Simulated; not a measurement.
**CH₂O with SiH₃F: superposition error and deformation**

Aim: split the binding of a pair into the counterpoise interaction, the basis-set superposition error and the cost of deforming the fragments.

Program: an electronic-structure code, Gaussian basis. Level of theory: PBE0-D4 structures, single points in def2-TZVPPD. These are calculated values, not measurements.

Levels: PBE-D4, revPBE-D4, BLYP-D4, r2SCAN-D4, B97M-V, PBE0-D4, B3LYP-D4, HSE06-D4, wB97X-V, wB97M-V, B2PLYP, Hartree-Fock, MP2, CCSD, CCSD(T).

Correlated methods freeze the cores. B3LYP uses VWN-RPA correlation. B2PLYP carries no dispersion term here.

129 further runs of the same task are left out: 129 set aside as unsound or not needed. Runs told in other sessions of the task aren't counted.

### Step 1. Where the work starts

The relaxed pair: 9 atoms, charge 0, spin multiplicity 1.

Atoms are counted from 1 here; the program's logs count them from 0.

Bond lengths: C1–O2 1.198 Å, C1–H3 1.107 Å, C1–H4 1.105 Å, Si5–F6 1.607 Å, Si5–H7 1.486 Å, Si5–H8 1.478 Å, Si5–H9 1.479 Å. Angles: O2–C1–H3 121.4°, O2–C1–H4 121.7°, H3–C1–H4 116.9°, F6–Si5–H7 106.0°, F6–Si5–H8 109.5°, F6–Si5–H9 109.5°, H7–Si5–H8 109.7°, H7–Si5–H9 109.7°, H8–Si5–H9 112.4°.

Geometry (Å):

```xyz
9
charge 0, multiplicity 1
C    -0.1044   -0.2561   -2.0345
O     0.2160    0.6843   -1.3644
H    -0.0967   -0.2059   -3.1407
H    -0.4207   -1.2122   -1.5797
Si    0.0968    0.2431    1.6229
F    -0.3842   -1.1150    0.9105
H     0.0264   -0.0140    3.0846
H    -0.8267    1.3410    1.2655
H     1.4936    0.5346    1.2359
```

Atoms 1 to 4 are fragment A (CH₂O), the rest fragment B (SiH₃F). From earlier runs, pair energy (eV) and counterpoise interaction (meV):

```
      method       E(pair)  interaction
      PBE-D4  -13753.07271         -153
   revPBE-D4  -13760.25579         -136
     BLYP-D4  -13762.70837         -144
   r2SCAN-D4  -13759.87141         -167
      B97M-V  -13759.80558         -165
     PBE0-D4  -13753.93014         -159
    B3LYP-D4  -13764.53881         -161
    HSE06-D4  -13753.46841         -157
     wB97X-V  -13760.28068         -165
     wB97M-V  -13760.88966         -169
      B2PLYP  -13756.56996         -110
Hartree-Fock  -13718.70603          -74
         MP2  -13740.02248         -137
     CCSD(T)  -13741.64593         -143
```

First each fragment is run alone in its own basis, frozen in the shape it has in the pair (a, b).

### Step 2. PBE-D4/def2-TZVPPD

a/in.yaml

```yaml
crystal:
  periodic: [false, false, false]
  atoms:
    - {symbol: C, position_ang: [-0.104417, -0.256125, -2.034492]}
    - {symbol: O, position_ang: [0.215990, 0.684328, -1.364403]}
    - {symbol: H, position_ang: [-0.096719, -0.205901, -3.140709]}
    - {symbol: H, position_ang: [-0.420722, -1.212157, -1.579651]}
basis:
  gaussian: {orbitals: "def2-TZVPPD.json"}
hamiltonian: {xc: pbe, dispersion: d4}
```

b/in.yaml

```yaml
crystal:
  periodic: [false, false, false]
  atoms:
    - {symbol: Si, position_ang: [0.096784, 0.243124, 1.622901]}
    - {symbol: F, position_ang: [-0.384214, -1.114993, 0.910479]}
    - {symbol: H, position_ang: [0.026382, -0.014000, 3.084588]}
    - {symbol: H, position_ang: [-0.826726, 1.341011, 1.265531]}
    - {symbol: H, position_ang: [1.493642, 0.534613, 1.235857]}
basis:
  gaussian: {orbitals: "def2-TZVPPD.json"}
hamiltonian: {xc: pbe, dispersion: d4}
```

The basis file named in the input lies beside it (Basis Set Exchange, JSON).

The same command starts each run, in its folder.

Run with:

```sh
dft run in.yaml --threads 4 --pin off --events-out ev --progress --plain --max-ram 9574MiB
```

Log of a, cut to the lines that bear on the results:

```text
Functional definition: PBE
  name "PBE"
  cite "Perdew, Burke & Ernzerhof, Phys. Rev. Lett. 77, 3865 (1996) doi:10.1103/PhysRevLett.77.3865"
  parent pbe
[...]
476 factors; their error is unknown
[...]
mean field -3113.54788533 eV, -114.4207743471 hartree, gradient 2.9e-5 eV, S^2 0.000000; 0 other end points of the search recorded, 0 dependent functions left out
reference -3113.54792485 eV, -114.4207757997 hartree; 8, 8 occupied and 103, 103 virtual orbitals, 476 factors
Total energy: -3113.57220392 eV, -114.4216680391 hartree
```

b printed, cut to the lines that bear on the results:

```text
[... 4 set-up lines as earlier in the session ...]
[...]
679 factors; their error is unknown
[...]
mean field -10639.29660262 eV, -390.9869385721 hartree, gradient 4.7e-5 eV, S^2 0.000000; 0 other end points of the search recorded, 0 dependent functions left out
reference -10639.29664502 eV, -390.9869401303 hartree; 13, 13 occupied and 126, 126 virtual orbitals, 679 factors
Total energy: -10639.34356307 eV, -390.9886643367 hartree
```

Wall times: 0.3 s (a), 0.5 s (b) on 4 threads of Arm Neoverse V2, shared host.

### Step 3. r2SCAN-D4/def2-TZVPPD

The same edit goes into each in.yaml of step 2 (a, b):

```diff
-hamiltonian: {xc: pbe, dispersion: d4}
+hamiltonian: {xc: r2scan, dispersion: d4}
```

One command serves all of them, each in its own folder.

Run with:

```sh
dft run in.yaml --threads 4 --pin off --events-out ev --progress --plain --max-ram 9574MiB
```

Log of a, cut to the lines that bear on the results:

```text
Functional definition: r2SCAN
  name "r2SCAN"
  cite "Furness, Kaplan, Ning, Perdew & Sun, J. Phys. Chem. Lett. 11, 8208 (2020) doi:10.1021/acs.jpclett.0c02405"
  cite "Furness, Kaplan, Ning, Perdew & Sun, J. Phys. Chem. Lett. 11, 9248 (2020) doi:10.1021/acs.jpclett.0c03077"
  parent r2scan
[...]
476 factors; their error is unknown
[...]
mean field -3115.35124344 eV, -114.4870465357 hartree, gradient 3.9e-5 eV, S^2 0.000000; 0 other end points of the search recorded, 0 dependent functions left out
reference -3115.35125629 eV, -114.4870470077 hartree; 8, 8 occupied and 103, 103 virtual orbitals, 476 factors
Total energy: -3115.35685175 eV, -114.4872526372 hartree
```

Output in b, cut to the lines that bear on the results:

```text
[... 5 set-up lines as earlier in the session ...]
[...]
679 factors; their error is unknown
[...]
mean field -10644.33337269 eV, -391.1720364581 hartree, gradient 3.3e-5 eV, S^2 0.000000; 0 other end points of the search recorded, 0 dependent functions left out
reference -10644.33338648 eV, -391.1720369647 hartree; 13, 13 occupied and 126, 126 virtual orbitals, 679 factors
Total energy: -10644.34390143 eV, -391.1724233822 hartree
```

Wall times: 0.7 s (a), 1.1 s (b) on 4 threads of Arm Neoverse V2, shared host.

### Step 4. PBE0-D4/def2-TZVPPD

Each input of step 3 (a, b) changes in the same lines:

```diff
-hamiltonian: {xc: r2scan, dispersion: d4}
+hamiltonian: {xc: pbe0, dispersion: d4}
+output: {orbitals: {seedname: orbitals}}
```

One command serves all of them, each in its own folder.

Run with:

```sh
dft run in.yaml --threads 4 --pin off --events-out ev --progress --plain --max-ram 9574MiB
```

Output in a, cut to the lines that bear on the results:

```text
Functional definition: PBE0
  name "PBE0"
  cite "Adamo & Barone, J. Chem. Phys. 110, 6158 (1999) doi:10.1063/1.478522"
[... 2 set-up lines as earlier in the session ...]
[...]
476 factors; their error is unknown
[...]
mean field -3113.52985004 eV, -114.4201115627 hartree, gradient 2.8e-5 eV, S^2 0.000000; 0 other end points of the search recorded, 0 dependent functions left out
reference -3113.52987969 eV, -114.4201126522 hartree; 8, 8 occupied and 103, 103 virtual orbitals, 476 factors
Total energy: -3113.54949289 eV, -114.4208334241 hartree
```

Log of b, cut to the lines that bear on the results:

```text
[... 5 set-up lines as earlier in the session ...]
[...]
696 factors; their error is unknown
[...]
mean field -10640.17942012 eV, -391.0193815168 hartree, gradient 1.2e-5 eV, S^2 0.000000; 0 other end points of the search recorded, 0 dependent functions left out
reference -10640.17945212 eV, -391.0193826927 hartree; 13, 13 occupied and 126, 126 virtual orbitals, 696 factors
Total energy: -10640.21788042 eV, -391.0207949066 hartree
```

They took 0.35 s (a), 0.6 s (b) on 4 threads of Arm Neoverse V2, shared host.

### Step 5. B3LYP-D4/def2-TZVPPD

Each input of step 4 (a, b) changes in the same lines:

```diff
-hamiltonian: {xc: pbe0, dispersion: d4}
-output: {orbitals: {seedname: orbitals}}
+hamiltonian: {xc: {name: B3LYP}, dispersion: d4}
```

One command serves all of them, each in its own folder.

Run with:

```sh
dft run in.yaml --threads 4 --pin off --events-out ev --progress --plain --max-ram 9574MiB
```

Output in a, cut to the lines that bear on the results:

```text
Functional definition: B3LYP
  name "B3LYP"
  cite "Stephens, Devlin, Chabalowski & Frisch, J. Phys. Chem. 98, 11623 (1994) doi:10.1021/j100096a001"
  cite "Becke, Phys. Rev. A 38, 3098 (1988) doi:10.1103/PhysRevA.38.3098"
  cite "Lee, Yang & Parr, Phys. Rev. B 37, 785 (1988) doi:10.1103/PhysRevB.37.785"
  cite "Vosko, Wilk & Nusair, Can. J. Phys. 58, 1200 (1980) doi:10.1139/p80-159"
[...]
476 factors; their error is unknown
[...]
mean field -3117.22525587 eV, -114.5559152219 hartree, gradient 5.0e-5 eV, S^2 0.000000; 0 other end points of the search recorded, 0 dependent functions left out
reference -3117.22546667 eV, -114.5559229690 hartree; 8, 8 occupied and 103, 103 virtual orbitals, 476 factors
Total energy: -3117.26453894 eV, -114.5573588483 hartree
```

b printed, cut to the lines that bear on the results:

```text
[... 6 set-up lines as earlier in the session ...]
[...]
689 factors; their error is unknown
[...]
mean field -10647.03252860 eV, -391.2712286080 hartree, gradient 8.3e-6 eV, S^2 0.000000; 0 other end points of the search recorded, 0 dependent functions left out
reference -10647.03275842 eV, -391.2712370538 hartree; 13, 13 occupied and 126, 126 virtual orbitals, 689 factors
Total energy: -10647.10907210 eV, -391.2740415301 hartree
```

Wall times: 0.4 s (a), 0.75 s (b) on 4 threads of Arm Neoverse V2, shared host.

### Step 6. wB97X-V/def2-TZVPPD

The same edit goes into each in.yaml of step 5 (a, b):

```diff
-hamiltonian: {xc: {name: B3LYP}, dispersion: d4}
+hamiltonian: {xc: {name: wB97X-V}}
```

One command serves all of them, each in its own folder.

Run with:

```sh
dft run in.yaml --threads 4 --pin off --events-out ev --progress --plain --max-ram 9574MiB
```

a printed, cut to the lines that bear on the results:

```text
Functional definition: wB97X-V
  name "wB97X-V"
  cite "Mardirossian & Head-Gordon, Phys. Chem. Chem. Phys. 16, 9904 (2014) doi:10.1039/C3CP54374A"
  cite "Becke, J. Chem. Phys. 107, 8554 (1997) doi:10.1063/1.475007"
  cite "Vydrov & Van Voorhis, J. Chem. Phys. 133, 244103 (2010) doi:10.1063/1.3521275"
[...]
      + integral(e_c_pw_opposite_spin*poly(b97_u_opposite, cos0, cos1)) + vv10(b, c)
476 factors; their error is unknown
151 factors; integrals over basis functions are off by at most 2.5e-5 eV
[...]
mean field -3116.02473439 eV, -114.5117968715 hartree, gradient 2.5e-5 eV, S^2 0.000000; 0 other end points of the search recorded, 0 dependent functions left out
reference -3116.02473254 eV, -114.5117968036 hartree; 8, 8 occupied and 103, 103 virtual orbitals, 476 factors
Total energy: -3116.02473254 eV, -114.5117968036 hartree
```

Log of b, cut to the lines that bear on the results:

```text
[... 5 set-up lines as earlier in the session ...]
[...]
      + integral(e_c_pw_opposite_spin*poly(b97_u_opposite, cos0, cos1)) + vv10(b, c)
689 factors; their error is unknown
200 factors; integrals over basis functions are off by at most 2.5e-5 eV
[...]
mean field -10644.08728582 eV, -391.1629929325 hartree, gradient 2.6e-5 eV, S^2 0.000000; 0 other end points of the search recorded, 0 dependent functions left out
reference -10644.08728371 eV, -391.1629928549 hartree; 13, 13 occupied and 126, 126 virtual orbitals, 689 factors
Total energy: -10644.08728371 eV, -391.1629928549 hartree
```

They took 0.95 s (a), 1.7 s (b) on 4 threads of Arm Neoverse V2, shared host.

### Step 7. wB97M-V/def2-TZVPPD

The same edit goes into each in.yaml of step 6 (a, b):

```diff
-hamiltonian: {xc: {name: wB97X-V}}
+hamiltonian: {xc: {name: wB97M-V}}
```

The same command starts each run, in its folder.

Run with:

```sh
dft run in.yaml --threads 4 --pin off --events-out ev --progress --plain --max-ram 9574MiB
```

Log of a, cut to the lines that bear on the results:

```text
Functional definition: wB97M-V
  name "wB97M-V"
  cite "Mardirossian & Head-Gordon, J. Chem. Phys. 144, 214110 (2016) doi:10.1063/1.4952647"
[... 2 set-up lines as earlier in the session ...]
  # Of w^i u^j: cxij and so on, Table III.
[...]
  gx(w, u) = 1 - cx + cx01*u + cx10*w
[...]
      + integral(e_c_pw_mod_opposite_spin*gos(b97_w_opposite, b97_u_opposite)) + vv10(b, c)
476 factors; their error is unknown
151 factors; integrals over basis functions are off by at most 2.5e-5 eV
[...]
mean field -3115.96623801 eV, -114.5096471690 hartree, gradient 2.9e-5 eV, S^2 0.000000; 0 other end points of the search recorded, 0 dependent functions left out
reference -3115.96628486 eV, -114.5096488906 hartree; 8, 8 occupied and 103, 103 virtual orbitals, 476 factors
Total energy: -3115.96628486 eV, -114.5096488906 hartree
```

Output in b, cut to the lines that bear on the results:

```text
[... 5 set-up lines as earlier in the session ...]
  # Of w^i u^j: cxij and so on, Table III.
[...]
  gx(w, u) = 1 - cx + cx01*u + cx10*w
[...]
      + integral(e_c_pw_mod_opposite_spin*gos(b97_w_opposite, b97_u_opposite)) + vv10(b, c)
684 factors; their error is unknown
200 factors; integrals over basis functions are off by at most 2.5e-5 eV
[...]
mean field -10644.75012763 eV, -391.1873519195 hartree, gradient 6.1e-6 eV, S^2 0.000000; 0 other end points of the search recorded, 0 dependent functions left out
reference -10644.75018015 eV, -391.1873538495 hartree; 13, 13 occupied and 126, 126 virtual orbitals, 684 factors
Total energy: -10644.75018015 eV, -391.1873538495 hartree
```

They took 1 s (a), 1.9 s (b) on 4 threads of Arm Neoverse V2, shared host.

### Step 8. B2PLYP/def2-TZVPPD

The same edit goes into each in.yaml of step 7 (a, b):

```diff
-hamiltonian: {xc: {name: wB97M-V}}
+hamiltonian: {xc: {name: B2PLYP}}
```

One command serves all of them, each in its own folder.

Run with:

```sh
dft run in.yaml --threads 4 --pin off --events-out ev --progress --plain --max-ram 9574MiB
```

Log of a, cut to the lines that bear on the results:

```text
Functional definition: B2PLYP
  name "B2PLYP"
  cite "Grimme, J. Chem. Phys. 124, 034108 (2006) doi:10.1063/1.2148954"
[... 2 set-up lines as earlier in the session ...]
[...]
655 factors; integrals over basis functions are off by at most 8.9e-4 eV
[...]
mean field -3111.34797352 eV, -114.3399290795 hartree, gradient 6.2e-6 eV, S^2 0.000000; 0 other end points of the search recorded, 0 dependent functions left out
2 core orbitals not correlated: weight in the atoms' cores, before any rotation towards them, 1.000 or more for the frozen orbitals, at most 0.000 for the correlated occupied ones
reference -3111.34810189 eV, -114.3399337970 hartree; 6, 6 occupied and 103, 103 virtual orbitals, 655 factors
second order -13.09818324 eV of doubles, -0.00000000 eV of singles
Total energy: -3114.88461136 eV, -114.4698981230 hartree
```

Output in b, cut to the lines that bear on the results:

```text
[... 5 set-up lines as earlier in the session ...]
[...]
796 factors; integrals over basis functions are off by at most 1.4e-3 eV
[...]
mean field -10638.18869301 eV, -390.9462236448 hartree, gradient 3.7e-6 eV, S^2 0.000000; 0 other end points of the search recorded, 0 dependent functions left out
6 core orbitals not correlated: weight in the atoms' cores, before any rotation towards them, 1.000 or more for the frozen orbitals, at most 0.000 for the correlated occupied ones
reference -10638.18883930 eV, -390.9462290209 hartree; 7, 7 occupied and 126, 126 virtual orbitals, 796 factors
second order -12.50557041 eV of doubles, -0.00000000 eV of singles
Total energy: -10641.56534331 eV, -391.0703132546 hartree
```

Wall times: 0.6 s (a), 1 s (b) on 4 threads of Arm Neoverse V2, shared host.

### Step 9. BLYP-D4/def2-TZVPPD

The same edit goes into each in.yaml of step 8 (a, b):

```diff
-hamiltonian: {xc: {name: B2PLYP}}
+hamiltonian: {xc: {name: BLYP}, dispersion: d4}
```

Each run has its own folder and the same command.

Run with:

```sh
dft run in.yaml --threads 4 --pin off --events-out ev --progress --plain --max-ram 9574MiB
```

Output in a, cut to the lines that bear on the results:

```text
Functional definition: BLYP
  name "BLYP"
[... 2 set-up lines as earlier in the session ...]
[...]
476 factors; their error is unknown
[...]
mean field -3116.51241077 eV, -114.5297186477 hartree, gradient 2.2e-5 eV, S^2 0.000000; 0 other end points of the search recorded, 0 dependent functions left out
reference -3116.51268716 eV, -114.5297288051 hartree; 8, 8 occupied and 103, 103 virtual orbitals, 476 factors
Total energy: -3116.57058360 eV, -114.5318564600 hartree
```

Output in b, cut to the lines that bear on the results:

```text
[... 4 set-up lines as earlier in the session ...]
[...]
679 factors; their error is unknown
[...]
mean field -10645.87976258 eV, -391.2288652382 hartree, gradient 4.4e-5 eV, S^2 0.000000; 0 other end points of the search recorded, 0 dependent functions left out
reference -10645.88006742 eV, -391.2288764412 hartree; 13, 13 occupied and 126, 126 virtual orbitals, 679 factors
Total energy: -10645.98855517 eV, -391.2328632924 hartree
```

Times: 0.35 s (a), 0.6 s (b) on 4 threads of Arm Neoverse V2, shared host.

### Step 10. revPBE-D4/def2-TZVPPD

The same edit goes into each in.yaml of step 9 (a, b):

```diff
-hamiltonian: {xc: {name: BLYP}, dispersion: d4}
+hamiltonian: {xc: {name: revPBE}, dispersion: d4}
```

The same command starts each run, in its folder.

Run with:

```sh
dft run in.yaml --threads 4 --pin off --events-out ev --progress --plain --max-ram 9574MiB
```

Log of a, cut to the lines that bear on the results:

```text
Functional definition: revPBE
  name "revPBE"
  cite "Zhang & Yang, Phys. Rev. Lett. 80, 890 (1998) doi:10.1103/PhysRevLett.80.890"
[... 1 set-up line as earlier in the session ...]
[...]
476 factors; their error is unknown
[...]
mean field -3116.27652257 eV, -114.5210499164 hartree, gradient 3.2e-5 eV, S^2 0.000000; 0 other end points of the search recorded, 0 dependent functions left out
reference -3116.27657136 eV, -114.5210517095 hartree; 8, 8 occupied and 103, 103 virtual orbitals, 476 factors
Total energy: -3116.37999194 eV, -114.5248523455 hartree
```

b printed, cut to the lines that bear on the results:

```text
[... 4 set-up lines as earlier in the session ...]
[...]
679 factors; their error is unknown
[...]
mean field -10643.57023312 eV, -391.1439915961 hartree, gradient 5.4e-5 eV, S^2 0.000000; 0 other end points of the search recorded, 0 dependent functions left out
reference -10643.57028629 eV, -391.1439935501 hartree; 13, 13 occupied and 126, 126 virtual orbitals, 679 factors
Total energy: -10643.73561316 eV, -391.1500692004 hartree
```

Times: 0.35 s (a), 0.5 s (b) on 4 threads of Arm Neoverse V2, shared host.

### Step 11. B97M-V/def2-TZVPPD

The same edit goes into each in.yaml of step 10 (a, b):

```diff
-hamiltonian: {xc: {name: revPBE}, dispersion: d4}
+hamiltonian: {xc: {name: B97M-V}}
```

Each run has its own folder and the same command.

Run with:

```sh
dft run in.yaml --threads 4 --pin off --events-out ev --progress --plain --max-ram 9574MiB
```

Output in a, cut to the lines that bear on the results:

```text
Functional definition: B97M-V
  name "B97M-V"
  cite "Mardirossian & Head-Gordon, J. Chem. Phys. 142, 074111 (2015) doi:10.1063/1.4907719"
[... 2 set-up lines as earlier in the session ...]
  # Of w^i u^j: cxij and so on, Table III.
[...]
  gx(w, u) = cx00 + cx01*u + cx02*u^2 + (cx10 + cx11*u)*w
[...]
  gos(w, u) = cos00 + cos01*u + cos03*u^3 + cos10*w + cos32*w^3*u^2
[...]
      + integral(e_c_pw_mod_opposite_spin*gos(b97_w_opposite, b97_u_opposite)) + vv10(b, c)
476 factors; their error is unknown
[...]
mean field -3116.42649020 eV, -114.5265611253 hartree, gradient 3.5e-5 eV, S^2 0.000000; 0 other end points of the search recorded, 0 dependent functions left out
reference -3116.42654468 eV, -114.5265631272 hartree; 8, 8 occupied and 103, 103 virtual orbitals, 476 factors
Total energy: -3116.42654468 eV, -114.5265631272 hartree
```

Output in b, cut to the lines that bear on the results:

```text
[... 5 set-up lines as earlier in the session ...]
  # Of w^i u^j: cxij and so on, Table III.
[...]
  gx(w, u) = cx00 + cx01*u + cx02*u^2 + (cx10 + cx11*u)*w
[...]
  gos(w, u) = cos00 + cos01*u + cos03*u^3 + cos10*w + cos32*w^3*u^2
[...]
      + integral(e_c_pw_mod_opposite_spin*gos(b97_w_opposite, b97_u_opposite)) + vv10(b, c)
679 factors; their error is unknown
[...]
mean field -10643.21068320 eV, -391.1307783804 hartree, gradient 2.4e-5 eV, S^2 0.000000; 0 other end points of the search recorded, 0 dependent functions left out
reference -10643.21074540 eV, -391.1307806660 hartree; 13, 13 occupied and 126, 126 virtual orbitals, 679 factors
Total energy: -10643.21074540 eV, -391.1307806660 hartree
```

Wall times: 1.1 s (a), 1.9 s (b) on 4 threads of Arm Neoverse V2, shared host.

### Step 12. HSE06-D4/def2-TZVPPD

Each input of step 11 (a, b) changes in the same lines:

```diff
-hamiltonian: {xc: {name: B97M-V}}
+hamiltonian: {xc: hse06, dispersion: d4}
```

Each run has its own folder and the same command.

Run with:

```sh
dft run in.yaml --threads 4 --pin off --events-out ev --progress --plain --max-ram 9574MiB
```

Output in a, cut to the lines that bear on the results:

```text
Functional definition: HSE06
  name "HSE06"
  cite "Heyd, Scuseria & Ernzerhof, J. Chem. Phys. 118, 8207 (2003) doi:10.1063/1.1564060"
  cite "Krukau, Vydrov, Izmaylov & Scuseria, J. Chem. Phys. 125, 224106 (2006) doi:10.1063/1.2404663"
  cite "Heyd & Scuseria, J. Chem. Phys. 120, 7274 (2004) doi:10.1063/1.1668634"
  cite "Ernzerhof & Perdew, J. Chem. Phys. 109, 3313 (1998) doi:10.1063/1.476928"
[...]
476 factors; their error is unknown
48 factors; integrals over basis functions are off by at most 7.8e-6 eV
[...]
mean field -3113.37678954 eV, -114.4144866930 hartree, gradient 3.4e-5 eV, S^2 0.000000; 0 other end points of the search recorded, 0 dependent functions left out
reference -3113.37682874 eV, -114.4144881338 hartree; 8, 8 occupied and 103, 103 virtual orbitals, 476 factors
Total energy: -3113.39463652 eV, -114.4151425574 hartree
```

b printed, cut to the lines that bear on the results:

```text
[... 6 set-up lines as earlier in the session ...]
[...]
696 factors; their error is unknown
66 factors; integrals over basis functions are off by at most 4.1e-6 eV
[...]
mean field -10639.87775668 eV, -391.0082955898 hartree, gradient 1.3e-5 eV, S^2 0.000000; 0 other end points of the search recorded, 0 dependent functions left out
reference -10639.87779921 eV, -391.0082971527 hartree; 13, 13 occupied and 126, 126 virtual orbitals, 696 factors
Total energy: -10639.91314780 eV, -391.0095961896 hartree
```

They took 0.4 s (a), 0.7 s (b) on 4 threads of Arm Neoverse V2, shared host.

[end of part 1 of 3]
